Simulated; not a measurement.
# CH on As (001), part 2 of 3

This session takes As and sets out to find where and how strongly CH adsorbs.

DFT PBEsol, scalar-relativistic, plane waves, PAW. The steps go on from the part before.

### 3 Changed: mp_grid.grid [10, 8, 1]

File input.yaml:

```yaml
crystal:
  lattice:
    - [3.7266140423, 0.0, 0.0]
    - [-1.8633070211, 5.4340663515, 0.0]
    - [0.0, 0.0, 26.0654381564]
  atoms:
    - { symbol: As, position: [0.8881117848, 0.7762235696, 0.3261023256] }
    - { symbol: As, position: [0.3881117848, 0.7762235696, 0.3900649399] }
    - { symbol: As, position: [0.6118882152, 0.2237764304, 0.4085529746] }
    - { symbol: As, position: [0.1017319939, 0.201441491, 0.4728915888] }
    - { symbol: As, position: [0.8653089816, 0.748192109, 0.485619764] }
    - { symbol: As, position: [0.4082861983, 0.7879475151, 0.5482797311] }
    - { symbol: C, position: [0.5649373294, 0.8252222221, 0.611904203] }
    - { symbol: H, position: [0.3432564105, 0.8380540842, 0.6392134086] }
basis:
  ecutwfc: 420
kpoints:
  mp_grid: { grid: [10, 8, 1] }
hamiltonian:
  xc: pbesol
scf:
  occupations: { method: gaussian, width: 0.1 }
output:
  forces: true
  eigenvalues: true
efield:
  axis: 3
  dipole_correction: true
  ramp_width: 0.04
```

The run is started by

```bash
dft run input.yaml --threads 1 --pin off --max-ram 2560MiB --backend cpu --events-out ev --progress --plain --runs-dir out
```

Log, shortened:

```text
Warning: RAYON_NUM_THREADS=1 ignored (pool sized by the plan → 1); use --threads N
[...]
[... 5 set-up lines as earlier in the session ...]
[...]
Crystal: 8 atoms, lattice volume = 527.843 Å³
[...]
  atom   1  As    -0.04743081    -0.06118121     1.03309573
  atom   2  As     0.09061244     0.09175061    -0.90782473
  atom   3  As    -0.04270000    -0.02054209    -0.12703267
  atom   4  As    -0.00100050    -0.00079807     0.00761405
  atom   5  As     0.00017513    -0.01033926    -0.00756598
  atom   6  As     0.00992717     0.00317114     0.02389211
  atom   7  C     -0.00953102    -0.00233917    -0.02695608
  atom   8  H     -0.00003948     0.00024631     0.00479623
[...]
--- Band table (eV; the first three rows and the last of 42) ---
[...]
```

Wall time 62 s (1 thread of AMD EPYC 9B14 (Zen 4), shared host); peak memory 1.1 GiB.

```
    run     ending  energy change  gap (eV)  force (eV/Å)  cycles    time
 step 2  converged              0      0.00          1.04       -  21 min
variant  converged  -0.1 meV/atom      0.00          1.04       9    62 s
```

Changing the k-point mesh leaves the energy as it was (-0.1 meV/atom).

### 4 CH put at a hollow (nearest As) site

File input.yaml:

```yaml
crystal:
  lattice:
    - [3.7266140423, 0.0, 0.0]
    - [-1.8633070211, 5.4340663515, 0.0]
    - [0.0, 0.0, 26.0654381564]
  atoms:
    - { symbol: As, position: [0.8881117848, 0.7762235696, 0.3261023256] }
    - { symbol: As, position: [0.3881117848, 0.7762235696, 0.3900649399] }
    - { symbol: As, position: [0.6118882152, 0.2237764304, 0.4085529746] }
    - { symbol: As, position: [0.0750816191, 0.1504313069, 0.4728683099] }
    - { symbol: As, position: [0.828491725, 0.6580802799, 0.4749056507] }
    - { symbol: As, position: [0.2597703457, 0.5205711901, 0.5309599659] }
    - { symbol: C, position: [0.593103679, 0.1872378568, 0.4941295856] }
    - { symbol: H, position: [0.593103679, 0.1872378568, 0.536331063] }
basis:
  ecutwfc: 420
kpoints:
  mp_grid: { grid: [8, 6, 1] }
hamiltonian:
  xc: pbesol
scf:
  occupations: { method: gaussian, width: 0.1 }
output:
  forces: true
  eigenvalues: true
  write_density: true
  write_potential: true
  elf: true
  volumetric_format: npy
relax:
  adjacent_minimum: "off"
  f_tol: 0.03
  max_steps: 70
  constraints: [{ sites: [0, 1, 2] }]
efield:
  axis: 3
  dipole_correction: true
  ramp_width: 0.04
```

The run is started by

```bash
dft run input.yaml --threads 1 --pin off --max-ram 2560MiB --backend cpu --events-out ev --progress --plain --runs-dir out
```

Log:

```text
Warning: RAYON_NUM_THREADS=1 ignored (pool sized by the plan → 1); use --threads N
[... 8 set-up lines as earlier in the session ...]
Crystal: 8 atoms, lattice volume = 527.843 Å³
Basis set: ecut = 420 eV, 10311 PW (Γ), exchange–correlation on 50×80×360 points (8 copies of the dense FFT grid, shifted against one another)
Bands: 57, of which v1, the nominal top of the filled ones, is band 48 counted from 1 (47 counted from 0)
[... 2 set-up lines as earlier in the session ...]
k-points: 26 of 48 (time reversal used)
[... 12 set-up lines as earlier in the session ...]
SCF iter   1: F=—  HF=-29134.113367 eV  |F-HF|=—  |Δ(HF+E_count)|=         —  Δρ=4.10e-3  dr2=3.27e-1  ethr=1.77e-3  p=0.078 e·Å  D=2.66e-2 V/Å  ΔV_dip=-0.69 eV  dr2_dipole=6.24e-2  V_vac-E_F(+/−)=4.30/4.99 eV  ⟨swp⟩=8.6  Hψ=6036  notcnv=0
efield: sawtooth ramp at fractional position 0.9112 (placed from the atoms, in the widest stretch of the axis that holds none; the zero of the levels goes with the place), width 0.0400; the density the first Hamiltonian is built on has a dipole p = 0.078 e·Å; the dipole correction subtracts the counter field D = 2.66e-2 V/Å, which shifts the + side's vacuum level by -0.69 eV against the − side's; the planar-averaged density in the ramp window peaks in size at 7.3e-7 e/Å³
preconditioner: auto → LDOS  [metal: Δε(μ)=0.069 eV  Ē_g=9.078 eV  σ=0.100 eV  W_gap=0.36  n_scr=82 (ndim 8)  ℏωp=9.6 eV  f_vac=0.695  D(μ)=2.16/eV (n_scr^D=6)  β→1.0]
SCF iter   2: F=—  HF=-29134.099147 eV  |F-HF|=—  |Δ(HF+E_count)|=   1.42e-2  Δρ=2.54e-3  dr2=2.28e-1  ethr=3.44e-4  p=0.121 e·Å  D=4.16e-2 V/Å  ΔV_dip=-1.08 eV  dr2_dipole=5.65e-2  V_vac-E_F(+/−)=3.89/4.98 eV  ⟨swp⟩=2.0  Hψ=2189  notcnv=0  defer=86
SCF iter   3: F=—  HF=-29134.085011 eV  |F-HF|=—  |Δ(HF+E_count)|=   1.41e-2  Δρ=4.07e-4  dr2=4.42e-3  ethr=2.40e-4  p=0.097 e·Å  D=3.32e-2 V/Å  ΔV_dip=-0.86 eV  dr2_dipole=1.09e-3  V_vac-E_F(+/−)=4.05/4.91 eV  ⟨swp⟩=2.0  Hψ=1598  notcnv=0  defer=86
SCF iter   4: F=—  HF=-29134.084930 eV  |F-HF|=—  |Δ(HF+E_count)|=   8.10e-5  Δρ=1.10e-4  dr2=1.43e-4  ethr=4.66e-6  p=0.101 e·Å  D=3.47e-2 V/Å  ΔV_dip=-0.90 eV  dr2_dipole=9.29e-6  V_vac-E_F(+/−)=4.01/4.91 eV  ⟨swp⟩=2.0  Hψ=1909  notcnv=0  defer=82
iter 5 did not close the SCF: its close was put off for the readings that it lacked (scf_convergence_deferred on its scf_iter line)
SCF iter   5: F=-29134.084929 eV  HF=-29134.084939 eV  |F-HF|=1.01e-5  |Δ(HF+E_count)|=   9.15e-6  Δρ=4.27e-5  dr2=2.09e-5  ethr=1.50e-7  p=0.100 e·Å  D=3.44e-2 V/Å  ΔV_dip=-0.90 eV  dr2_dipole=2.89e-7  V_vac-E_F(+/−)=4.01/4.91 eV  ⟨swp⟩=3.0  Hψ=3095  notcnv=0  defer=82
SCF iter   6: F=-29134.084940 eV  HF=-29134.084940 eV  |F-HF|=5.37e-7  |Δ(HF+E_count)|=   9.32e-7  Δρ=1.27e-5  dr2=1.33e-6  ethr=2.20e-8  p=0.101 e·Å  D=3.45e-2 V/Å  ΔV_dip=-0.90 eV  dr2_dipole=4.43e-8  V_vac-E_F(+/−)=4.01/4.91 eV  ⟨swp⟩=17.8  Hψ=13098  notcnv=0
SCF 1 converged in 6 iterations: F = -29134.084940 eV  dr2 = 1.33e-6
relax step   1: F+E_penalty+E_count = -29134.08494030 eV  Δ(F+E_penalty+E_count) = +0.000e0 eV  max|allowed force component| = 1.594e0 eV/Å  Δτ_max = 0.0000 Å  (6 SCF iters, dr2 threshold 2.25e-5 eV, accepted)
[... from here on, the SCF cycles and remarks between the steps are left out ...]
relax step   2: F+E_penalty+E_count = -29134.46403863 eV  Δ(F+E_penalty+E_count) = -3.791e-1 eV  max|allowed force component| = 1.105e0 eV/Å  Δτ_max = 0.1964 Å  (5 SCF iters, dr2 threshold 1.00e-4 eV, accepted)
relax step   3: F+E_penalty+E_count = -29134.66788526 eV  Δ(F+E_penalty+E_count) = -2.038e-1 eV  max|allowed force component| = 1.468e0 eV/Å  Δτ_max = 0.1950 Å  (5 SCF iters, dr2 threshold 7.63e-5 eV, accepted)
relax step   4: F+E_penalty+E_count = -29134.78817239 eV  Δ(F+E_penalty+E_count) = -1.203e-1 eV  max|allowed force component| = 7.739e-1 eV/Å  Δτ_max = 0.2000 Å  (5 SCF iters, dr2 threshold 1.00e-4 eV, accepted)
relax step   5: F+E_penalty+E_count = -29134.94834044 eV  Δ(F+E_penalty+E_count) = -1.602e-1 eV  max|allowed force component| = 4.461e-1 eV/Å  Δτ_max = 0.1949 Å  (5 SCF iters, dr2 threshold 1.00e-4 eV, accepted)
relax step   6: F+E_penalty+E_count = -29135.16800436 eV  Δ(F+E_penalty+E_count) = -2.197e-1 eV  max|allowed force component| = 7.261e-1 eV/Å  Δτ_max = 0.1957 Å  (6 SCF iters, dr2 threshold 5.53e-5 eV, accepted)
relax step   7: F+E_penalty+E_count = -29135.51434778 eV  Δ(F+E_penalty+E_count) = -3.463e-1 eV  max|allowed force component| = 1.193e0 eV/Å  Δτ_max = 0.1902 Å  (5 SCF iters, dr2 threshold 1.00e-4 eV, accepted)
relax step   8: F+E_penalty+E_count = -29135.96990756 eV  Δ(F+E_penalty+E_count) = -4.556e-1 eV  max|allowed force component| = 1.083e0 eV/Å  Δτ_max = 0.1949 Å  (5 SCF iters, dr2 threshold 1.00e-4 eV, accepted)
relax step   9: F+E_penalty+E_count = -29136.09014700 eV  Δ(F+E_penalty+E_count) = -1.202e-1 eV  max|allowed force component| = 1.235e0 eV/Å  Δτ_max = 0.1950 Å  (6 SCF iters, dr2 threshold 1.00e-4 eV, accepted)
relax step  10: F+E_penalty+E_count = -29136.15397134 eV  Δ(F+E_penalty+E_count) = -6.382e-2 eV  max|allowed force component| = 4.507e-1 eV/Å  Δτ_max = 0.1993 Å  (5 SCF iters, dr2 threshold 1.00e-4 eV, accepted)
relax step  11: F+E_penalty+E_count = -29136.20430925 eV  Δ(F+E_penalty+E_count) = -5.034e-2 eV  max|allowed force component| = 2.343e-1 eV/Å  Δτ_max = 0.2000 Å  (5 SCF iters, dr2 threshold 2.71e-5 eV, accepted)
relax step  12: F+E_penalty+E_count = -29136.25606350 eV  Δ(F+E_penalty+E_count) = -5.175e-2 eV  max|allowed force component| = 1.531e-1 eV/Å  Δτ_max = 0.1981 Å  (6 SCF iters, dr2 threshold 7.31e-6 eV, accepted)
relax step  13: F+E_penalty+E_count = -29136.27913460 eV  Δ(F+E_penalty+E_count) = -2.307e-2 eV  max|allowed force component| = 2.176e-1 eV/Å  Δτ_max = 0.1948 Å  (7 SCF iters, dr2 threshold 6.33e-6 eV, accepted)
relax step  14: F+E_penalty+E_count = -29136.29044198 eV  Δ(F+E_penalty+E_count) = -1.131e-2 eV  max|allowed force component| = 1.098e-1 eV/Å  Δτ_max = 0.1183 Å  (5 SCF iters, dr2 threshold 2.02e-5 eV, accepted)
relax step  15: F+E_penalty+E_count = -29136.28508046 eV  Δ(F+E_penalty+E_count) = +5.362e-3 eV  max|allowed force component| = 1.912e-1 eV/Å  Δτ_max = 0.0866 Å  (8 SCF iters, dr2 threshold 3.07e-6 eV, rejected (line search))
relax step  16: F+E_penalty+E_count = -29136.29293546 eV  Δ(F+E_penalty+E_count) = -2.493e-3 eV  max|allowed force component| = 4.547e-2 eV/Å  Δτ_max = 0.0415 Å  (7 SCF iters, accepted)
relax step  17: F+E_penalty+E_count = -29136.29301938 eV  Δ(F+E_penalty+E_count) = -8.393e-5 eV  max|allowed force component| = 5.036e-2 eV/Å  Δτ_max = 0.0129 Å  (5 SCF iters, accepted)
relax step  18: F+E_penalty+E_count = -29136.29330821 eV  Δ(F+E_penalty+E_count) = -2.888e-4 eV  max|allowed force component| = 1.231e-2 eV/Å  Δτ_max = 0.0189 Å  (6 SCF iters, accepted)
WARN: The output density's exchange-correlation potential varies sharply where the density is thin. Do not read a vacuum level from v_tot or v_xc, or from such a field of the output density. On a cell that repeats whose density bears no net charge and no dipole along the vacuum's axis use v_es (v_loc + v_h of the components); under efield.dipole_correction with no amplitude use v_es + v_field, which holds any external_charges[].barrier, or the levels of the report's work_function block, which leave it out; under a non-zero efield.amplitude the vacuum is tilted and has no level; on a cell that repeats and bears such a dipole with no correction it is tilted too, and efield.dipole_correction with no amplitude gives each side of its ramp a level where efield: is served; in a cell that repeats whose density bears a net charge (total_charge, or a fill off its count) it is curved and has none; of a slab under crystal.periodic whose density bears no net charge use v_es, which has a level on each side, short of where the two are joined; of another it falls or rises all the way out and has none; of a slab beside external_charges read slab_vacuum_level instead, which it has where they leave it neutral. The grid or the basis barely resolves most such structure, and the values can differ between equally converged runs; as a rule a tighter scf.convergence.dr2_threshold does not remove it. Where the density itself ripples (under the LDA too) a higher basis.ecutwfc lessens it. The files hold the spikes' plane waves up to the density's cutoff. Files: v_tot_of_output_density and the like, and their columns of v_z.tsv (output.write_potential); v_xc_of_output_density and the like, and their columns of v_comp_z.tsv (output.write_potential_components). Measured: with its Gaussian average of σ = 0.25 Å subtracted twice, the exchange-correlation potential is over 0.1 eV at 127 of the grid points where the equally averaged density (valence and model cores) is under 1e-3 e/Å³, and 0.209 eV at the most among them, at an averaged density of 8.8e-4 e/Å³. The input density's (outcome.potential() and, of a run that writes arrays, v_tot and v_xc) is over 0.1 eV, so measured, at 128 points of its own thin density, 0.209 eV at the most. See output.write_potential in the manual, Limitations
SCF converged after 6 iterations
Free energy (F): -29136.293308 eV
Harris-Foulkes:  -29136.293308 eV  (|F-HF|=1.42e-8)
Internal energy: -29136.275159 eV  (E = F + TS)
E sigma→0 (E₀):  -29136.284234 eV
Entropy (-TS):   -0.018149 eV (-2.269 meV/atom)
Fermi energy:    -0.597944 eV
Dipole field:    D = 0.028478 V/Å  (p = 0.083073 e·Å, saw-weighted, corrected)
Work function:   Φ+ = 4.0135 eV   Φ− = 4.7558 eV
Levels:          The Fermi level and band energies are counted from a zero that moves with the ramp; work functions are not
--- Per-component energies (eV) ---
  E_band       = -2426.757901
  E_kinetic    = 711.186688
  E_local      = -107611.377408  (includes V_loc(G=0)·N_el)
  E_nonlocal   = -3980.818214
  E_hartree    = 53805.847179
  E_xc         = -523.757669
  E_vxc        = -539.427242  (∫ρ·V_xc dr)
  E_paw        = -10851.177935  (= ΣΔE_a)
  E_vpaw       = 1382.936495  (= ΣTr[D̂ρ^β])
  E_aug_tail   = -0.001242  (compensation charges beyond the density's cutoff)
  E_efield     = 0.001183  (sawtooth field / dipole correction)
  E_vefield    = -0.948754  (∫n·V_field dr)
  E_ewald      = 39308.002587
  E_core_change = 5.819673  (= ΣΔE_core)
  E_smearing   = -0.018149  (= −TS)
  E_closure    = -0.000000  (closes the sum)
  Σ components = -29136.293308   (vs F -29136.293308, Δ=0.00e0)
--- Forces (eV/Å), atoms counted from 1 ---
  atom   1  As    -0.16563287    -0.11738774     1.00424947
  atom   2  As    -0.25892653     0.10900710    -1.05325323
  atom   3  As     0.42339698     0.00854163     0.04604053
  atom   4  As     0.00450192     0.00457980    -0.00484036
  atom   5  As     0.00601387    -0.00088728    -0.00249106
  atom   6  As    -0.00562983    -0.01230894     0.00606785
  atom   7  C     -0.00398795     0.00706071     0.00696090
  atom   8  H      0.00028012     0.00139084    -0.00275765
  max |Σ_I F_I| component: 2.35e-5 eV/Å
--- Band table (eV; the first three rows and the last of 26) ---
  k-point 0: bands = ["-36.6899", "-36.6893", "-36.6790", "-36.6742", "-36.6623", "-36.6544", "-36.6473", "-36.6306", "-36.6120", "-36.6107", "-36.6033", "-36.5969", "-36.5892", "-36.5818", "-36.5779", "-36.4969", "-36.4848", "-36.4556", "-36.4374", "-36.4284", "-36.4235", "-36.4186", "-36.3646", "-36.3469", "-36.3331", "-36.2461", "-36.2335", "-36.2013", "-36.1659", "-36.1615", "-15.8263", "-13.9491", "-12.3320", "-11.7510", "-9.9384", "-8.9920", "-8.1178", "-6.8334", "-5.2158", "-4.8105", "-4.0234", "-3.2887", "-2.6904", "-2.5907", "-2.2833", "-1.7412", "-0.7573", "-0.4239", "0.3408", "0.5419", "1.3225", "1.7866", "2.1199", "2.6763", "3.1323", "3.5314", "3.7751"]
[... 3 lines left out ...]
--- Relaxed structure (18 steps of the walk, 17 accepted, 0 SCFs on fresh bases) ---
  F+E_penalty+E_count = -29136.29330821 eV   max|allowed force component| = 1.231e-2 eV/Å
  atoms:
    - { symbol: As, position: [0.8881117848, 0.7762235696, 0.3261023256] }
    - { symbol: As, position: [0.3881117848000001, 0.7762235696, 0.3900649399000001] }
    - { symbol: As, position: [0.6118882152, 0.22377643039999998, 0.40855297460000006] }
    - { symbol: As, position: [-0.1669764821666253, 0.08531486312751749, 0.495392682444714] }
    - { symbol: As, position: [0.6374713025693142, 0.6205575987876463, 0.476162659439074] }
    - { symbol: As, position: [0.1532125482337128, 0.6317942938487566, 0.5399177553593397] }
    - { symbol: C, position: [0.3338541609999152, -0.006307539377552469, 0.5334593720132198] }
    - { symbol: H, position: [0.35027004969893394, 0.09285572072338152, 0.5701613018993058] }
```

Wall time 15 min (1 thread of AMD EPYC 9B14 (Zen 4), shared host); peak memory 1.1 GiB.

Relaxation path:

```
step  E - E(step 1) (eV/cell)  largest force component (eV/Å)
   1                   0.0000                          1.5936
   2                  -0.3791                          1.1049
   3                  -0.5829                          1.4681
   4                  -0.7032                          0.7739
   5                  -0.8634                          0.4461
   6                  -1.0831                          0.7261
   7                  -1.4294                          1.1927
   8                  -1.8850                          1.0829
   9                  -2.0052                          1.2347
  10                  -2.0690                          0.4507
  11                  -2.1194                          0.2343
  12                  -2.1711                          0.1531
  13                  -2.1942                          0.2176
  14                  -2.2055                          0.1098
  15                  -2.2001                          0.1912
  16                  -2.2080                          0.0455
  17                  -2.2081                          0.0504
  18                  -2.2084                          0.0123
```

Step 1 is the start. Step 15 was tried and not accepted.

This gives work function 4.01 eV (top face), 4.76 eV (bottom face); dipole along +c 0.083 e·Å per cell.

Plane-averaged electrostatic potential energy of an electron across the slab, counted from the Fermi level:

z (Å), V (eV) and a bar:
```
     2.61       4.76 ##############################
     2.90       4.76 ##############################
     3.48       4.76 ##############################
     3.77       4.76 ##############################
     4.05       4.76 ##############################
     4.34       4.76 ##############################
     4.92       4.75 ##############################
     5.21       4.75 ##############################
     5.50       4.75 ##############################
     6.08       4.73 ##############################
     6.37       4.70 ##############################
     6.66       4.63 ##############################
     6.95       4.47 #############################
     7.53       3.23 #########################
     7.82       1.65 #####################
     8.11       1.08 ###################
     8.69       1.03 ###################
     8.98       0.28 ################
     9.27      -0.09 ###############
     9.56      -0.72 #############
    10.14      -2.37 ########
    10.43      -2.45 ########
    10.72      -2.43 ########
    11.30      -0.80 #############
    11.58      -0.37 ##############
    11.87      -1.18 ############
    12.16      -2.25 #########
    12.74      -3.20 ######
    13.03      -3.77 ####
    13.32      -4.97 #
    13.90      -5.14 
    14.19      -3.14 ######
    14.48      -1.43 ###########
    14.77      -0.58 ##############
    15.35       3.02 #########################
    15.64       3.59 ##########################
    15.93       3.83 ###########################
    16.51       3.98 ############################
    16.80       4.00 ############################
    17.09       4.01 ############################
    17.38       4.01 ############################
    17.96       4.01 ############################
    18.25       4.01 ############################
    18.54       4.01 ############################
    19.11       4.01 ############################
    19.40       4.01 ############################
    19.69       4.01 ############################
    19.98       4.01 ############################
    20.56       4.01 ############################
    20.85       4.01 ############################
```

Density in a lattice plane of the grid's cell (edges 5.74 and 26.07 Å, at 0.350 of the third edge), which holds As and C and H.

Ten even steps from '0' (0.00 e/Å³) to '9' (7.44 e/Å³):
```
000000
000000
000000
000000
000000
000000
000000
000000
200010
000000
000000
000039
000000
000000
000000
000000
000000
000000
000000
000000
```
Columns run along the first of these edges and rows up along the second, over one cell in 6 and 20 even steps from the bottom left corner. Atoms in the plane (fractional): As at (0.78, 0.39), C at (0.99, 0.53), H at (0.09, 0.57).

ELF in the same plane.

Ten even steps from ' ' (0.00) to '@' (0.88):
```
            
            
            
            
            
            
            
##@@  ++##..
##@@  ##**##
%%--  ####::
..==::++--..
**##**::##==
::..  ..++++
::        ..
            
            
            
            
            
            
```
Columns run along the first of these edges and rows up along the second, over one cell in 6 and 20 even steps from the bottom left corner. Atoms in the plane (fractional): As at (0.78, 0.39), C at (0.99, 0.53), H at (0.09, 0.57).

Both are smooth fields of the valence electrons: close to the nuclei they are not physical.

Maxima of ELF outside the ion cores: 1.00 at H; 0.90 beside As, off the lines to its neighbours, 1.4 Å from As; 0.88 on the C–As line, 0.7 Å from C.

### 5 A run with other settings

File input.yaml:

```yaml
crystal:
  lattice:
    - [3.7266140423, 0.0, 0.0]
    - [-1.8633070211, 5.4340663515, 0.0]
    - [0.0, 0.0, 26.0654381564]
  atoms:
    - { symbol: As, position: [0.8881117848, 0.7762235696, 0.3261023256] }
    - { symbol: As, position: [0.3881117848, 0.7762235696, 0.3900649399] }
    - { symbol: As, position: [0.6118882152, 0.2237764304, 0.4085529746] }
    - { symbol: As, position: [-0.1669764822, 0.0853148631, 0.4953926824] }
    - { symbol: As, position: [0.6374713026, 0.6205575988, 0.4761626594] }
    - { symbol: As, position: [0.1532125482, 0.6317942938, 0.5399177554] }
    - { symbol: C, position: [0.333854161, -0.0063075394, 0.533459372] }
    - { symbol: H, position: [0.3502700497, 0.0928557207, 0.5701613019] }
kpoints:
  mp_grid: { grid: [8, 6, 1] }
hamiltonian:
  xc: pbesol
  pseudopotentials: { kind: paw, source: jth }
scf:
  occupations: { method: tetrahedron_uncorrected }
  algorithm: density_mixing
output:
  forces: true
  eigenvalues: true
efield:
  axis: 3
  dipole_correction: true
  ramp_width: 0.04
```

The run is started by

```bash
dft run input.yaml --threads 1 --pin off --max-ram 2560MiB --backend cpu --events-out ev --progress --plain --runs-dir out
```

Log:

```text
Error: inconsistent input (hamiltonian.pseudopotentials.source, hamiltonian.xc, hamiltonian.pseudopotentials.xc_functional): this build's library has no table of `source: jth` for `kind: paw` and the PBEsol files: it has one for `kind: paw` and the PBE files, or for `kind: paw` and the LDA files. Leave `source` out
```

It took 0.03 s on 1 thread of AMD EPYC 9B14 (Zen 4), shared host; peak memory 0.047 GiB.

(Part 2 of 3 ends here.)
